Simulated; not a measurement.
# Cd⁺ in [Kr] 4d10 5s1: an all-electron calculation

Aim: the levels, the sizes of the orbitals and the parts of the energy of the cadmium ion Cd+.

Method: scalar-relativistic Kohn-Sham, XLYP, spin-polarised, spherical densities, point nucleus; open shells are filled with parallel spins first. Code: a radial shooting solver on a logarithmic mesh, Libxc functionals.

**What was measured.**

NIST reports: ionisation energy of Cd⁺ 16.9083 eV.

The results are compared with them further down.

**1. Starting point**

- element: cadmium (Z = 48)
- charge: +1
- electrons: 47
- configuration: [Kr] 4d10 5s1

Outer shells as boxes (Hund's rule):

Cd⁺
```
[Kr] core
4d [↑↓][↑↓][↑↓][↑↓][↑↓]
5s [↑ ]
```

In the logs a row gives level, spin channel, occupation and eigenvalue; Etot, Ekin, Encl (electron-nucleus), Eh (Hartree) and Exc are energies, all in hartree; err is the last residual, it the number of iterations.

**2. The run**

Input:

```text
Z 48
configuration [Kr] 4d10 5s1
relativity scalar-relativistic
functional xlyp
spin polarised
nucleus point
c 137.035999084
```

Log:

```text
1s      1   1.0000        -975.38406039
2s      1   1.0000        -145.07916093
2p      1   3.0000        -130.21904539
3s      1   1.0000         -27.29207755
3p      1   3.0000         -22.41869775
3d      1   5.0000         -14.78927008
4s      1   1.0000          -4.21359041
4p      1   3.0000          -2.78214470
4d      1   5.0000          -0.75251370
5s      1   1.0000          -0.49574606
1s      2   1.0000        -975.38305733
2s      2   1.0000        -145.07887572
2p      2   3.0000        -130.21865795
3s      2   1.0000         -27.29122266
3p      2   3.0000         -22.41783545
3d      2   5.0000         -14.78856413
4s      2   1.0000          -4.21215558
4p      2   3.0000          -2.78008150
4d      2   5.0000          -0.74506338
5s      2   0.0000          -0.47456516
Etot -5595.434692569864
Ekin 5822.8553212513325
Encl -13512.655007317117
Eh 2249.5723076035856
Exc -155.20731410766518
err 3.943035511757322e-09
it 14
```

**3. Radial structure**

Radial moments (bohr):

| level | occupation | energy (eV) | <r> | outermost maximum (interpolated) | 90 % within | nodes |
| --- | --- | --- | --- | --- | --- | --- |
| 1s up | 1 | -26542 | 0.03039 | 0.0197 | 0.0546 | 0 |
| 1s down | 1 | -26542 | 0.03039 | 0.0197 | 0.0546 | 0 |
| 2s up | 1 | -3947.8 | 0.1316 | 0.111 | 0.203 | 1 |
| 2s down | 1 | -3947.8 | 0.1316 | 0.111 | 0.203 | 1 |
| 2p up | 3 | -3543.4 | 0.1148 | 0.0890 | 0.187 | 0 |
| 2p down | 3 | -3543.4 | 0.1148 | 0.0890 | 0.187 | 0 |
| 3s up | 1 | -742.66 | 0.3584 | 0.324 | 0.528 | 2 |
| 3s down | 1 | -742.63 | 0.3584 | 0.324 | 0.528 | 2 |
| 3p up | 3 | -610.04 | 0.3572 | 0.317 | 0.537 | 1 |
| 3p down | 3 | -610.02 | 0.3571 | 0.317 | 0.537 | 1 |
| 3d up | 5 | -402.44 | 0.3348 | 0.266 | 0.529 | 0 |
| 3d down | 5 | -402.42 | 0.3347 | 0.266 | 0.529 | 0 |
| 4s up | 1 | -114.66 | 0.8788 | 0.795 | 1.28 | 3 |
| 4s down | 1 | -114.62 | 0.8786 | 0.795 | 1.28 | 3 |
| 4p up | 3 | -75.706 | 0.9602 | 0.845 | 1.42 | 2 |
| 4p down | 3 | -75.650 | 0.9593 | 0.845 | 1.42 | 2 |
| 4d up | 5 | -20.477 | 1.280 | 0.981 | 2.04 | 1 |
| 4d down | 5 | -20.274 | 1.271 | 0.979 | 2.02 | 1 |
| 5s up | 1 | -13.490 | 2.643 | 2.24 | 3.91 | 4 |
| 5s down | 0 | -12.914 | 2.674 | 2.25 | 3.97 | 4 |

The radial density on a logarithmic grid:

| r (bohr) | 4πr²ρ (e/bohr) |
| --- | --- |
| 0.00104 | 1.454 |
| 0.00161 | 3.092 |
| 0.00248 | 6.388 |
| 0.00378 | 12.46 |
| 0.00583 | 23.00 |
| 0.00898 | 38.20 |
| 0.0138 | 54.22 |
| 0.0213 | 61.64 |
| 0.0325 | 56.04 |
| 0.0501 | 55.12 |
| 0.0772 | 73.80 |
| 0.119 | 71.61 |
| 0.183 | 52.87 |
| 0.282 | 63.35 |
| 0.431 | 35.14 |
| 0.664 | 18.27 |
| 1.02 | 18.02 |
| 1.58 | 6.409 |
| 2.43 | 1.440 |
| 3.71 | 0.2347 |
| 5.71 | 0.01192 |

Slater integrals of the outer shells (eV):

| integral | shells | value |
| --- | --- | --- |
| F0 | 5s, 5s | 9.290 |
| F0 | 5s, 4d | 11.382 |
| G2 | 5s, 4d | 1.823 |
| F0 | 5s, 4p | 11.768 |
| G1 | 5s, 4p | 0.685 |
| F0 | 5s, 4s | 11.856 |
| G0 | 5s, 4s | 0.449 |
| F0 | 4d, 4d | 19.382 |
| F2 | 4d, 4d | 9.527 |
| F4 | 4d, 4d | 6.193 |

X-ray form factor f at sin θ/λ (1/Å): 0.05: 46.31, 0.15: 41.85, 0.25: 36.03, 0.4: 28.49, 0.6: 22.08, 1: 15.67, 1.5: 10.09.

**4. Results**

| quantity | value |
| --- | --- |
| total energy | -5595.43469 hartree |
| exchange-correlation share of it | 2.77 % |
| −T/E | 1.0406 |
| highest occupied level | 5s up, -13.490 eV |
| most extended occupied level | 5s up, <r> = 2.64 bohr |
| radius at density 0.001 e/bohr³ | 3.87 bohr |
| maxima of the radial density | 4 |
| ionisation energy, NIST | 16.908 (exp.) eV |

5 principal shells are occupied and 4 maxima appear in the radial density; where shells overlap, one shows as a shoulder or not at all. Relativity lifts −T/E to 1.041. Minus the highest eigenvalue, 13.490 eV, is 80 % of the tabulated ionisation energy (16.908 eV); the potential of a semilocal functional falls off too fast, so its top eigenvalue is too shallow. 

Time and hardware: the run behind this took 0.17 s of wall time on one thread (processor not recorded).
